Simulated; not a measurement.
# HfB4C: a trial structure relaxed

The task: take a trial cell of HfB4C to zero force and stress.

Method: DFT PBE, scalar-relativistic, plane waves, PAW.

### Step 1. The system as given

Symmetry: F-43m, No. 216, cubic system. Conventional cell: a = 6.259 Å, b = 6.259 Å, c = 6.259 Å, α = 90.00°, β = 90.00°, γ = 90.00°. Hf (site symmetry -43m) is surrounded by 12 B at 2.60 Å and 4 C at 2.71 Å. B (site symmetry 3m) has 6 B at 2.20 to 2.23 Å and 3 C at 2.59 Å and 3 Hf at 2.60 Å as nearest neighbours. C (site symmetry -43m) is surrounded by 12 B at 2.59 Å and 4 Hf at 2.71 Å.

Coordinates:

```cif
data_structure
_symmetry_space_group_name_H-M 'P 1'
_symmetry_Int_Tables_number 1
_cell_length_a 4.4261
_cell_length_b 4.4261
_cell_length_c 4.4261
_cell_angle_alpha 60.000
_cell_angle_beta 60.000
_cell_angle_gamma 60.000
_cell_volume 61.31
loop_
_atom_site_label
_atom_site_type_symbol
_atom_site_fract_x
_atom_site_fract_y
_atom_site_fract_z
_atom_site_occupancy
Hf1 Hf 0.00000 0.00000 0.00000 1
B1 B 0.87292 0.37569 0.37569 1
B2 B 0.37569 0.37569 0.37569 1
B3 B 0.37569 0.87292 0.37569 1
B4 B 0.37569 0.37569 0.87292 1
C1 C 0.75000 0.75000 0.75000 1
```

Recipe of the guess: species swapped into a database cell of YbCu4Ni (F-43m, No. 216), with Hf on the Yb sites, B on the Cu sites and C on the Ni sites. Lengths come from tabulated atomic sizes and are only a guess.

### Step 2. A first look at the guess

The input, input.yaml:

```yaml
crystal:
  lattice:
    - [0.0, 3.12971685, 3.12971685]
    - [3.12971685, 0.0, 3.12971685]
    - [3.12971685, 3.12971685, 0.0]
  atoms:
    - { symbol: Hf, position: [0.0, 0.0, 0.0] }
    - { symbol: B, position: [0.87291601, 0.37569466, 0.37569466] }
    - { symbol: B, position: [0.37569466, 0.37569466, 0.37569466] }
    - { symbol: B, position: [0.37569466, 0.87291601, 0.37569466] }
    - { symbol: B, position: [0.37569466, 0.37569466, 0.87291601] }
    - { symbol: C, position: [0.75, 0.75, 0.75] }
basis:
  ecutwfc: 420
kpoints:
  mp_grid: { grid: [6, 6, 6] }
hamiltonian:
  xc: pbe
scf:
  occupations: { method: gaussian, width: 0.1 }
  lower_state_search: "off"
output:
  forces: true
  stress: true
  eigenvalues: true
```

Command:

```bash
dft run input.yaml --threads 1 --pin off --max-ram 2560MiB --backend cpu --events-out ev --progress --plain --runs-dir out
```

The program printed, shortened:

```text
Warning: RAYON_NUM_THREADS=1 ignored (pool sized by the plan → 1); use --threads N
[...]
Pseudopotentials: kind: paw
Pseudopotential: Hf, paw, valence charge 26, recommended cutoff 420 eV (normal), Hf.paw
Pseudopotential: B, paw, valence charge 3, recommended cutoff 420 eV (normal), B.paw
Pseudopotential: C, paw, valence charge 4, recommended cutoff 420 eV (normal), C.paw
Functional definition: PBE
[...]
Crystal: 6 atoms, lattice volume = 61.312 Å³
Basis set: ecut = 420 eV, 1243 PW (Γ), exchange–correlation on 60×60×60 points (8 copies of the dense FFT grid, shifted against one another)
Bands: 27, of which v1, the nominal top of the filled ones, is band 21 counted from 1 (20 counted from 0)
Symmetry: 24 space group operations
[...]
Free energy (F): -16588.035465 eV
[...]
E sigma→0 (E₀):  -16588.031106 eV
Entropy (-TS):   -0.008719 eV (-1.453 meV/atom)
Fermi energy:    12.699712 eV
[...]
--- Forces (eV/Å), atoms counted from 1 ---
  atom   1  Hf     0.00000000    -0.00000000    -0.00000000
  atom   2  B      0.15283817    -0.15283817    -0.15283817
  atom   3  B      0.15283817     0.15283817     0.15283817
  atom   4  B     -0.15283817     0.15283817    -0.15283817
  atom   5  B     -0.15283817    -0.15283817     0.15283817
  atom   6  C      0.00000000    -0.00000000    -0.00000000
[...]
--- Stress (GPa, compression-positive) ---
      -28.478754      -0.000000      -0.000000
       -0.000000     -28.478754       0.000000
       -0.000000       0.000000     -28.478754
  P = ⅓ Tr σ = -28.4788 GPa (-284.788 kbar)
--- Band table (eV; the first three rows and the last of 16) ---
[... band rows left out ...]
[...]
```

Run time: 3.6 s. Hardware: 1 thread of Intel Xeon at 2.70GHz, shared host; peak memory 0.37 GiB.

Read-out: pressure -28.5 GPa, largest force 0.26 eV/Å, gap on this mesh none (metal). A guess like this is first relaxed loosely on the coarse mesh.

(Part 1 of 3 ends here.)
